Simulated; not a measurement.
# TiRh: energy against the total moment

Aim: map the energy of TiRh against its total spin moment, held by a constraint, beside free and non-magnetic runs and runs in a field. Methods of the runs shown: PAW.

Method: DFT, r2SCAN, PAW with the program's default frozen-core files, scalar-relativistic.

### 1 The starting structure

Symmetry: P4/mmm, No. 123, tetragonal system. The conventional cell has a = 2.988 Å, b = 2.988 Å, c = 3.350 Å, α = 90.00°, β = 90.00°, γ = 90.00°. Around Ti (site symmetry 4/mmm) lie 8 Rh at 2.70 Å and 4 Ti at 2.99 Å. Rh (site symmetry 4/mmm) has 8 Ti at 2.70 Å and 4 Rh at 2.99 Å as nearest neighbours.

Coordinates:

```
Ti Rh
1.0
     2.98800    0.00000    0.00000
     0.00000    2.98800    0.00000
     0.00000    0.00000    3.35000
Ti Rh
1 1
Cartesian
  1.4940 1.4940 1.6750
  0.0000 0.0000 0.0000
```

Atoms are numbered in the order of the input: Ti1, Rh2.

### 2 Free moments from the typed start, PAW

File input.yaml:

```yaml
crystal:
  lattice:
    - [2.988, 0.0, 0.0]
    - [0.0, 2.988, 0.0]
    - [0.0, 0.0, 3.35]
  atoms:
    - { symbol: Ti, position: [0.5, 0.5, 0.5], spin: 1.0 }
    - { symbol: Rh, position: [0.0, 0.0, 0.0], spin: 1.0 }
magnetization:
  spin_polarized: true
kpoints:
  mp_grid: { grid: [11, 11, 10] }
scf:
  occupations: { method: fermi_dirac, width: 0.05 }
  lower_state_search: "off"
hamiltonian:
  xc: r2scan
  pseudopotentials: { kind: paw }
output:
  forces: true
  stress: true
  eigenvalues: true
  populations: true
  dos: { projected: true, de: 0.1, e_range: [-8, 5] }
  write_density: true
  write_potential: true
  elf: true
  volumetric_format: npy
```

On the command line:

```
$ dft run input.yaml --threads 1 --pin off --max-ram 3072MiB --backend cpu --events-out ev --progress --plain --runs-dir out
```

The log of the run:

```text
Engine: dft
Pseudopotentials: kind: paw
Pseudopotential: Ti, paw, valence charge 12, recommended cutoff 500 eV (meta_gga)
Pseudopotential: Rh, paw, valence charge 17, recommended cutoff 500 eV (meta_gga)
Functional definition: r2SCAN
  parameter k0 = 0.174
  parameter k1 = 0.065
  parameter a1 = 4.9479
  exchange = r2scan_x(k0 = k0, k1 = k1, a1 = a1)
  correlation = r2scan_c
Crystal: 2 atoms, lattice volume = 29.909 Å³
Basis set: ecut = 500 eV, 757 PW (Γ), exchange–correlation on 96×96×100 points (64 copies of the dense FFT grid, shifted against one another)
Bands: 20, of which v1, the nominal top of the filled ones, is band 15 counted from 1 (14 counted from 0)
Symmetry: 16 space group operations
Space group: P4/mmm (ITA 123), of the structure as read, at distance tolerance 3.1e-5 Å
Magnetic group: BNS 123.339 (UNI 999), of the structure as read, at distance tolerance 3.1e-5 Å
k-points: 126 of 1210
Non-local potential: Ti, projectors of the file, l = 0: 3, l = 1: 2, l = 2: 3, l = 3: 1
Non-local potential: Rh, projectors of the file, l = 0: 3, l = 1: 2, l = 2: 2, l = 3: 1
PAW form: soft (Blöchl's): semilocal exchange-correlation on the pseudo side does not see the compensation charge
PAW frozen core: Ti, regenerated for the run's functional (the file was generated under x = pbe(κ = 0.804, μ = 0.2195149727645171), c = pbe(β = 0.06672455060314922))
PAW frozen core: Rh, regenerated for the run's functional (the file was generated under x = pbe(κ = 0.804, μ = 0.2195149727645171), c = pbe(β = 0.06672455060314922))
PAW one-centre angular grid: Ti, 590 points (default); XC on 160 Gauss nodes
PAW one-centre angular grid: Rh, 590 points (default); XC on 160 Gauss nodes
Initial density: superposition of atomic densities (chi_scale 0.1, normalization cell)
Starting moments: Σ|m| = 2 μB on 2 of 2 sites
Initial wavefunctions: pseudopotential atomic-orbital guess
Functional: x = r2scan, c = r2scan; τ floored in thin density (d = 2e-4 eV/Å³)
SCF iter   1: F=-8919.137680 eV  HF=-8921.687976 eV  |F-HF|=2.55e0  |Δ(HF+E_count)|=         —  Δρ=9.62e-2 (↑9.62e-2 ↓4.04e-2)  dr2=3.76e0  dr2_τ=6.74e-2  dr2_m=6.44e-1  M=0.712 μB ∫|m|=0.722 μB  β_m=0.30  ethr=3.10e-3  ⟨swp⟩=4.3  Hψ=20538  notcnv=0
preconditioner: auto → none  [metal: Δε(μ)=0.005 eV  Ē_g=5.861 eV  σ=0.050 eV  W_gap=0.02  n_scr=6 (ndim 8)  ℏωp=24.5 eV  f_vac=0.000  D(μ)=1.88/eV (n_scr^D=18)  sad-step TF]
SCF iter   2: F=-8920.842037 eV  HF=-8921.198893 eV  |F-HF|=3.57e-1  |Δ(HF+E_count)|=   4.89e-1  Δρ=5.97e-2 (↑5.97e-2 ↓2.65e-2)  dr2=8.89e-1  dr2_τ=2.26e-2  dr2_m=3.74e-1  M=0.628 μB ∫|m|=0.640 μB  β_m=0.30  ethr=3.10e-3  ⟨swp⟩=2.6  Hψ=11426  notcnv=0  defer=48  κ⁻¹=1.0e0(r=1)
SCF iter   3: F=-8920.762416 eV  HF=-8921.166312 eV  |F-HF|=4.04e-1  |Δ(HF+E_count)|=   3.26e-2  Δρ=3.80e-2 (↑3.80e-2 ↓2.48e-2)  dr2=6.18e-1  dr2_τ=1.07e-2  dr2_m=1.68e-1  M=0.672 μB ∫|m|=0.684 μB  β_m=0.30  ethr=3.07e-3  ⟨swp⟩=2.8  Hψ=9995  notcnv=0  defer=48  κ⁻¹=3.1e-1(r=2)
SCF iter   4: F=-8921.215285 eV  HF=-8921.153602 eV  |F-HF|=6.17e-2  |Δ(HF+E_count)|=   1.27e-2  Δρ=2.18e-2 (↑2.01e-2 ↓2.18e-2)  dr2=1.58e-2  dr2_τ=6.91e-3  dr2_m=1.12e-1  M=0.582 μB ∫|m|=0.597 μB  β_m=0.30  ethr=2.13e-3  ⟨swp⟩=2.3  Hψ=8516  notcnv=0  defer=47  κ⁻¹=6.8e-4(r=3)
SCF iter   5: F=-8921.218497 eV  HF=-8921.196126 eV  |F-HF|=2.24e-2  |Δ(HF+E_count)|=   4.25e-2  Δρ=1.80e-2 (↑1.40e-2 ↓1.80e-2)  dr2=8.42e-3  dr2_τ=1.36e-3  dr2_m=6.92e-2  M=0.532 μB ∫|m|=0.548 μB  β_m=0.30  ethr=5.44e-5  ⟨swp⟩=2.1  Hψ=11988  notcnv=0  defer=32  κ⁻¹=1.2e-4(r=4)
SCF iter   6: F=-8921.228519 eV  HF=-8921.209845 eV  |F-HF|=1.87e-2  |Δ(HF+E_count)|=   1.37e-2  Δρ=1.32e-2 (↑1.32e-2 ↓1.29e-2)  dr2=2.82e-4  dr2_τ=8.88e-4  dr2_m=4.66e-2  M=0.475 μB ∫|m|=0.494 μB  β_m=0.30  ethr=2.90e-5  ⟨swp⟩=2.7  Hψ=10101  notcnv=0  defer=32  κ⁻¹=4.3e-5(r=5)
SCF iter   7: F=-8921.232209 eV  HF=-8921.219717 eV  |F-HF|=1.25e-2  |Δ(HF+E_count)|=   9.87e-3  Δρ=1.08e-2 (↑1.08e-2 ↓1.06e-2)  dr2=2.47e-4  dr2_τ=5.39e-4  dr2_m=3.12e-2  M=0.429 μB ∫|m|=0.450 μB  β_m=0.30  ethr=9.74e-7  ⟨swp⟩=2.0  Hψ=8711  notcnv=0  defer=31  κ⁻¹=3.7e-7(r=6)
SCF iter   8: F=-8921.234673 eV  HF=-8921.226379 eV  |F-HF|=8.29e-3  |Δ(HF+E_count)|=   6.66e-3  Δρ=8.96e-3 (↑8.96e-3 ↓8.54e-3)  dr2=3.26e-4  dr2_τ=3.50e-4  dr2_m=2.09e-2  M=0.393 μB ∫|m|=0.415 μB  β_m=0.30  ethr=8.52e-7  ⟨swp⟩=2.0  Hψ=9252  notcnv=0  defer=30  κ⁻¹=1.6e-7(r=7)
SCF iter   9: F=-8921.236960 eV  HF=-8921.230927 eV  |F-HF|=6.03e-3  |Δ(HF+E_count)|=   4.55e-3  Δρ=7.36e-3 (↑7.21e-3 ↓7.36e-3)  dr2=1.92e-5  dr2_τ=2.37e-4  dr2_m=1.45e-2  M=0.359 μB ∫|m|=0.382 μB  β_m=0.83  ethr=8.52e-7  ⟨swp⟩=2.0  Hψ=9508  notcnv=0  defer=29
Mixer restart at iter 9: flushing history
spin-set hold released at iteration 9 (site moments contracting): the magnetisation degrees of freedom join the quasi-Newton model from the next iteration; the mixer history was flushed
SCF iter  10: F=-8921.239673 eV  HF=-8921.235675 eV  |F-HF|=4.00e-3  |Δ(HF+E_count)|=   4.75e-3  Δρ=3.19e-3 (↑3.19e-3 ↓3.07e-3)  dr2=6.40e-5  dr2_τ=1.04e-4  dr2_m=2.67e-3  M=0.302 μB ∫|m|=0.327 μB  β_m=1.20  ethr=6.63e-8  ⟨swp⟩=3.0  Hψ=12090  notcnv=0  defer=29  κ⁻¹=1.0e0(r=1)
SCF iter  11: F=-8921.241773 eV  HF=-8921.237944 eV  |F-HF|=3.83e-3  |Δ(HF+E_count)|=   2.27e-3  Δρ=1.13e-3 (↑1.13e-3 ↓1.08e-3)  dr2=4.91e-4  dr2_τ=2.51e-5  dr2_m=2.63e-4  M=0.237 μB ∫|m|=0.260 μB  β_m=1.20  ethr=6.63e-8  ⟨swp⟩=3.1  Hψ=10727  notcnv=0  defer=27  κ⁻¹=1.4e-1(r=2)
SCF iter  12: F=-8921.242601 eV  HF=-8921.239002 eV  |F-HF|=3.60e-3  |Δ(HF+E_count)|=   1.06e-3  Δρ=9.93e-4 (↑9.93e-4 ↓7.88e-4)  dr2=7.23e-5  dr2_τ=1.38e-5  dr2_m=2.07e-4  M=0.222 μB ∫|m|=0.243 μB  β_m=1.20  ethr=6.63e-8  ⟨swp⟩=2.1  Hψ=8950  notcnv=0  defer=24  κ⁻¹=1.1e-2(r=3)
SCF iter  13: F=-8921.243779 eV  HF=-8921.241587 eV  |F-HF|=2.19e-3  |Δ(HF+E_count)|=   2.58e-3  Δρ=5.87e-4 (↑5.87e-4 ↓5.38e-4)  dr2=6.86e-6  dr2_τ=4.77e-6  dr2_m=8.35e-5  M=0.179 μB ∫|m|=0.197 μB  β_m=1.20  ethr=6.63e-8  ⟨swp⟩=3.0  Hψ=10000  notcnv=0  defer=24  κ⁻¹=1.5e-3(r=4)
SCF iter  14: F=-8921.244830 eV  HF=-8921.244150 eV  |F-HF|=6.80e-4  |Δ(HF+E_count)|=   2.56e-3  Δρ=4.02e-4 (↑3.67e-4 ↓4.02e-4)  dr2=3.74e-6  dr2_τ=2.34e-6  dr2_m=3.80e-5  M=0.117 μB ∫|m|=0.134 μB  β_m=1.20  ethr=2.37e-8  ⟨swp⟩=3.0  Hψ=12652  notcnv=0  defer=24  κ⁻¹=2.3e-4(r=5)
SCF iter  15: F=-8921.245003 eV  HF=-8921.244502 eV  |F-HF|=5.01e-4  |Δ(HF+E_count)|=   3.52e-4  Δρ=3.66e-4 (↑3.33e-4 ↓3.66e-4)  dr2=3.65e-6  dr2_τ=1.98e-6  dr2_m=3.11e-5  M=0.102 μB ∫|m|=0.119 μB  β_m=1.20  ethr=1.29e-8  ⟨swp⟩=2.3  Hψ=9192  notcnv=0  defer=22  κ⁻¹=1.4e-5(r=6)
SCF iter  16: F=-8921.245566 eV  HF=-8921.245435 eV  |F-HF|=1.31e-4  |Δ(HF+E_count)|=   9.33e-4  Δρ=1.23e-4 (↑1.18e-4 ↓1.23e-4)  dr2=1.33e-6  dr2_τ=3.08e-7  dr2_m=3.59e-6  M=0.010 μB ∫|m|=0.030 μB  β_m=1.20  ethr=1.26e-8  ⟨swp⟩=3.2  Hψ=12485  notcnv=0  defer=22  κ⁻¹=4.8e-6(r=7)
SCF iter  17: F=-8921.245597 eV  HF=-8921.245553 eV  |F-HF|=4.38e-5  |Δ(HF+E_count)|=   1.18e-4  Δρ=8.29e-5 (↑7.85e-5 ↓8.29e-5)  dr2=3.63e-7  dr2_τ=1.36e-7  dr2_m=1.60e-6  M=0.005 μB ∫|m|=0.017 μB  β_m=1.20  ethr=4.60e-9  ⟨swp⟩=3.0  Hψ=10388  notcnv=0  defer=21  κ⁻¹=4.8e-6(r=8)
SCF iter  18: F=-8921.245603 eV  HF=-8921.245578 eV  |F-HF|=2.48e-5  |Δ(HF+E_count)|=   2.51e-5  Δρ=5.69e-5 (↑5.69e-5 ↓5.13e-5)  dr2=1.22e-7  dr2_τ=6.19e-8  dr2_m=7.32e-7  M=0.005 μB ∫|m|=0.014 μB  β_m=1.20  ethr=1.25e-9  ⟨swp⟩=2.0  Hψ=8856  notcnv=0  defer=21  κ⁻¹=1.0e-5(r=8)
SCF iter  19: F=-8921.245610 eV  HF=-8921.245601 eV  |F-HF|=9.64e-6  |Δ(HF+E_count)|=   2.22e-5  Δρ=3.37e-5 (↑3.37e-5 ↓2.75e-5)  dr2=2.15e-7  dr2_τ=9.96e-9  dr2_m=1.01e-7  M=-0.007 μB ∫|m|=0.007 μB  β_m=1.20  ethr=3.45e-10  ⟨swp⟩=11.2  Hψ=38946  notcnv=0  κ⁻¹=2.4e-5(r=8)
SCF iter  20: F=-8921.245613 eV  HF=-8921.245611 eV  |F-HF|=2.33e-6  |Δ(HF+E_count)|=   9.98e-6  Δρ=9.20e-6 (↑7.89e-6 ↓9.20e-6)  dr2=2.45e-8  dr2_τ=7.54e-10  dr2_m=4.98e-9  M=-0.002 μB ∫|m|=0.002 μB  β_m=1.20  ethr=3.45e-10  ⟨swp⟩=5.5  Hψ=31762  notcnv=0  κ⁻¹=1.1e-4(r=8)
SCF iter  21: F=-8921.245613 eV  HF=-8921.245612 eV  |F-HF|=5.92e-7  |Δ(HF+E_count)|=   1.91e-6  Δρ=4.70e-6 (↑4.70e-6 ↓3.91e-6)  dr2=4.60e-9  dr2_τ=1.81e-10  dr2_m=1.77e-9  M=-0.001 μB ∫|m|=0.001 μB  β_m=1.20  ethr=8.44e-11  ⟨swp⟩=8.4  Hψ=31113  notcnv=0  κ⁻¹=2.3e-4(r=8)
iter 22 did not close the SCF: its close was put off for a magnetic moment that had not settled (scf_convergence_deferred on its scf_iter line)
SCF iter  22: F=-8921.245613 eV  HF=-8921.245613 eV  |F-HF|=1.39e-7  |Δ(HF+E_count)|=   5.38e-7  Δρ=3.77e-6 (↑3.37e-6 ↓3.77e-6)  dr2=9.33e-10  dr2_τ=1.71e-10  dr2_m=2.84e-9  M=-0.001 μB ∫|m|=0.001 μB  β_m=1.20  ethr=1.59e-11  ⟨swp⟩=7.1  Hψ=26475  notcnv=0  κ⁻¹=3.4e-5(r=8)
iter 23 did not close the SCF: its close was put off for a magnetic moment that had not settled (scf_convergence_deferred on its scf_iter line)
SCF iter  23: F=-8921.245613 eV  HF=-8921.245613 eV  |F-HF|=2.70e-8  |Δ(HF+E_count)|=   1.37e-7  Δρ=2.72e-6 (↑8.42e-7 ↓2.72e-6)  dr2=1.18e-9  dr2_τ=4.06e-11  dr2_m=4.75e-10  M=0.000 μB ∫|m|=0.000 μB  β_m=1.20  ethr=3.22e-12  ⟨swp⟩=4.1  Hψ=28044  notcnv=0  κ⁻¹=5.8e-6(r=8)
iter 24 did not close the SCF: its close was put off for a magnetic moment that had not settled (scf_convergence_deferred on its scf_iter line)
SCF iter  24: F=-8921.245613 eV  HF=-8921.245613 eV  |F-HF|=1.58e-8  |Δ(HF+E_count)|=   1.11e-8  Δρ=9.02e-7 (↑9.02e-7 ↓7.44e-7)  dr2=1.92e-10  dr2_τ=1.11e-11  dr2_m=9.81e-11  M=-0.000 μB ∫|m|=0.000 μB  β_m=1.20  ethr=3.22e-12  ⟨swp⟩=4.0  Hψ=25423  notcnv=0  κ⁻¹=5.1e-5(r=8)
SCF iter  25: F=-8921.245613 eV  HF=-8921.245613 eV  |F-HF|=1.98e-9  |Δ(HF+E_count)|=   1.90e-8  Δρ=2.09e-7 (↑1.26e-7 ↓2.09e-7)  dr2=8.55e-12  dr2_τ=4.34e-13  dr2_m=2.73e-12  M=-0.000 μB ∫|m|=0.000 μB  ethr=1.00e-12  ⟨swp⟩=3.7  Hψ=24569  notcnv=0
WARN: the starting moments were not kept: the SCF closed with an absolute magnetisation of 3.0e-5 μB, where they sum to 2 μB in size (2 sites). That is at most 0.1 of that sum. Measured as dr2_m measures the in/out step, that magnetisation stands 3.2e-10 eV from none, at or under the dr2_threshold of 1.0e-7 eV: it is no larger than a step whose dr2_m would equal this threshold. The system may hold no moment; this SCF shows only that its start led to no more than that. To try another start: raise the starting moments (crystal.atoms[].spin, magnetization.per_species, magnetization.initial_magnetization, or on a non-collinear deck that types none of these the spinor_matrix: blocks that start its atoms; where the total moment is fixed, keep their sum and leave initial_magnetization as it is; typed ones take the place of any that the run laid by itself, positive ones on a crystal's lanthanoids without a Hubbard term where scf.initial_density.shell_occupations: [] is typed) or, if the notice of its spin-set hold's release reads "site moments contracting" or "site moments show no strong build", lengthen the hold (scf.mixing.spin_hold: { on: { confirm: 4 } }). Each may lead to a state that holds a moment. A second SCF, from the converged charge density, with the starting moments and any scf.initial_density.shell_occupations laid on it anew, would have followed, and was not run: the deck does not ask for one (magnetization.retry_lost_moments is false, the default). To let it run, set magnetization.retry_lost_moments: true and run the deck again, where that key's refused combinations let it; where memory then withholds it, that run's warning says so.
SCF 1 converged in 25 iterations: F = -8921.245613 eV  dr2 = 8.55e-12
this state was not tested for a lower state beside it, because the mixer in use, unlike msr1, does not test its closes by its own steps (another_mixer; see scf.mixing.algorithm and scf.lower_state_search)
SCF converged after 25 iterations
Magnetization: -0.0000 μB (14.5000 up, 14.5000 down)
Absolute magnetization: 0.0000 μB (∫|ρ↑−ρ↓|, with the PAW one-centre terms)
Spin contamination: 0.0000 ħ² per cell (⟨S²⟩ above its minimum at these occupations)
Per-site moments (μB) at R_I (Å): [(-1.6884007921275347e-5, 1.112197995033371), (-5.7125772540366825e-6, 1.112197995033371)]
Free energy (F): -8921.245613 eV
Harris-Foulkes:  -8921.245613 eV  (|F-HF|=1.98e-9)
Internal energy: -8921.228348 eV  (E = F + TS)
E sigma→0 (E₀):  -8921.236980 eV
Entropy (-TS):   -0.017266 eV (-8.633 meV/atom)
Fermi energy:    18.469400 eV
--- Per-component energies (eV) ---
  E_band       = -290.690998
  E_kinetic    = 845.764948
  E_local      = -2472.550740  (includes V_loc(G=0)·N_el)
  E_nonlocal   = 360.944000
  E_hartree    = 923.455497
  E_xc         = -310.640677
  E_vxc        = -448.810812  (∫ρ·V_xc dr)
  E_paw        = -4660.239991  (= ΣΔE_a)
  E_vpaw       = -453.777016  (= ΣTr[D̂ρ^β])
  E_aug_tail   = 0.000750  (compensation charges beyond the density's cutoff)
  E_vtau       = 30.826859  (kinetic-family band-sum trace: ∫τ·v_τ [+ j·A + Jᵃ·Aᵃ] dr)
  E_ewald      = -3607.338717
  E_core_change = -0.623417  (= ΣΔE_core)
  E_smearing   = -0.017266  (= −TS)
  E_closure    = 0.000000  (closes the sum)
  Σ components = -8921.245613   (vs F -8921.245613, Δ=0.00e0)
--- Forces (eV/Å), atoms counted from 1 ---
  atom   1  Ti     0.00000000     0.00000000     0.00000000
  atom   2  Rh    -0.00000000    -0.00000000     0.00000000
  max |Σ_I F_I| component: 4.61e-29 eV/Å
--- Stress (GPa, compression-positive) ---
       -3.933539       0.000000       0.000000
        0.000000      -3.933539       0.000000
        0.000000       0.000000      -1.354431
  P = ⅓ Tr σ = -3.0738 GPa (-30.738 kbar)
--- Band table (eV; the first three rows and the last of 252) ---
  k-point 0 ↑: bands = ["-62.7337", "-41.5199", "-29.7935", "-29.7704", "-29.7704", "-16.6448", "-16.5424", "-16.5424", "10.5858", "12.9924", "13.1424", "15.8568", "15.8568", "16.5342", "18.8264", "19.7703", "21.0691", "21.1307", "21.1307", "25.2161"]
  k-point 1 ↑: bands = ["-62.7335", "-41.5196", "-29.7965", "-29.7700", "-29.7700", "-16.6561", "-16.5427", "-16.5427", "10.7607", "13.0940", "13.2132", "15.8655", "15.8655", "16.5675", "18.6882", "19.7414", "20.9093", "20.9093", "21.0141", "24.5665"]
  k-point 2 ↑: bands = ["-62.7329", "-41.5188", "-29.8041", "-29.7687", "-29.7687", "-16.6855", "-16.5435", "-16.5435", "11.2614", "13.3741", "13.4143", "15.8930", "15.8930", "16.6583", "18.3148", "19.6096", "20.3905", "20.3905", "20.8669", "23.1528"]
  k-point 125 ↓: bands = ["-62.7104", "-41.4542", "-29.8934", "-29.8931", "-29.8033", "-16.7944", "-16.7937", "-16.6969", "13.9124", "14.2850", "14.3310", "16.3883", "16.6344", "16.7064", "17.3843", "18.1894", "20.8221", "21.2965", "26.6665", "27.0792"]
--- Löwdin populations: 2 sites ---
  site symbol       q [e]    m [muB]
     0     Ti     11.5837    -0.0000
     1     Rh     17.1595    -0.0000
  spilling = 0.008857 (of n_electrons = 29.000000)
```

Run time: 74 s. Hardware: 1 thread of Arm Neoverse V1, shared host; peak memory 0.48 GiB.

In short: total moment 0.00 μB; site moments Ti1 0.00, Rh2 0.00 μB; pressure -3.07 GPa; no gap.

States per cell, counted by energy window (eV from the Fermi level, on a grid of 0.10 eV):

| from | to | total | Rh 4d | Ti 3d |
| --- | --- | --- | --- | --- |
| -8 | -7 | 0.06 | 0.00 | 0.00 |
| -7 | -6 | 0.21 | 0.01 | 0.00 |
| -6 | -5 | 1.05 | 0.46 | 0.13 |
| -5 | -4 | 3.28 | 2.31 | 0.58 |
| -4 | -3 | 3.09 | 2.41 | 0.52 |
| -3 | -2 | 3.02 | 2.27 | 0.49 |
| -2 | -1 | 1.08 | 0.45 | 0.37 |
| -1 | 0 | 1.06 | 0.34 | 0.54 |
| 0 | 1 | 3.17 | 0.74 | 2.23 |
| 1 | 2 | 2.89 | 0.45 | 2.22 |
| 2 | 3 | 2.52 | 0.32 | 2.06 |

Density in a lattice plane of the grid's cell (edges 2.99 and 3.35 Å, at 0.000 of the third edge), which holds Rh.

Ten even steps from ' ' (0.18 e/Å³) to '@' (15.04 e/Å³):
```
@@%%##++--::                      ::--++##%%
****++==::..                      ..::==++**
====--::....                      ....::--==
::::....                              ....::
..                                          
                                            
                                            
                                            
                                            
                                            
                                            
                                            
                                            
                                            
..                                          
::::....                              ....::
====--::....                      ....::--==
****++==::..                      ..::==++**
@@%%##++--::                      ::--++##%%
@@@@##++--::..                  ..::--++##@@
```
Columns run along the first of these edges and rows up along the second, over one cell in 22 and 20 even steps from the bottom left corner. Atoms in the plane (fractional): Rh at (0.00, 0.00).

ELF in the same plane.

Ten even steps from ' ' (0.21) to '@' (0.77):
```
@@@@@@@@##++::      ..::..      ::++##@@@@@@
@@@@@@%%##==::    ..::::::..    ::==##%%@@@@
%%%%####++--..    ..::--::..    ..--++####%%
****++==--::......::------::......::--==++**
----::::........::----==----::........::::--
        ......::--------------::......      
      ....::::------------------::::....    
........::::::::::::::..::::::::::::::......
..::::::::--::::::....  ....::::::--::::::::
::::::::----::::....      ....::::----::::::
..::::::::--::::::....  ....::::::--::::::::
........::::::::::::::..::::::::::::::......
      ....::::------------------::::....    
        ......::--------------::......      
----::::........::----==----::........::::--
****++==--::......::------::......::--==++**
%%%%####++--..    ..::--::..    ..--++####%%
@@@@@@%%##==::    ..::::::..    ::==##%%@@@@
@@@@@@@@##++::      ..::..      ::++##@@@@@@
@@@@@@@@%%++--      ..::..      --++%%@@@@@@
```
Columns run along the first of these edges and rows up along the second, over one cell in 22 and 20 even steps from the bottom left corner. Atoms in the plane (fractional): Rh at (0.00, 0.00).

Both are smooth fields of the valence electrons: close to the nuclei they are not physical.

(Part 1 of 4 ends here.)
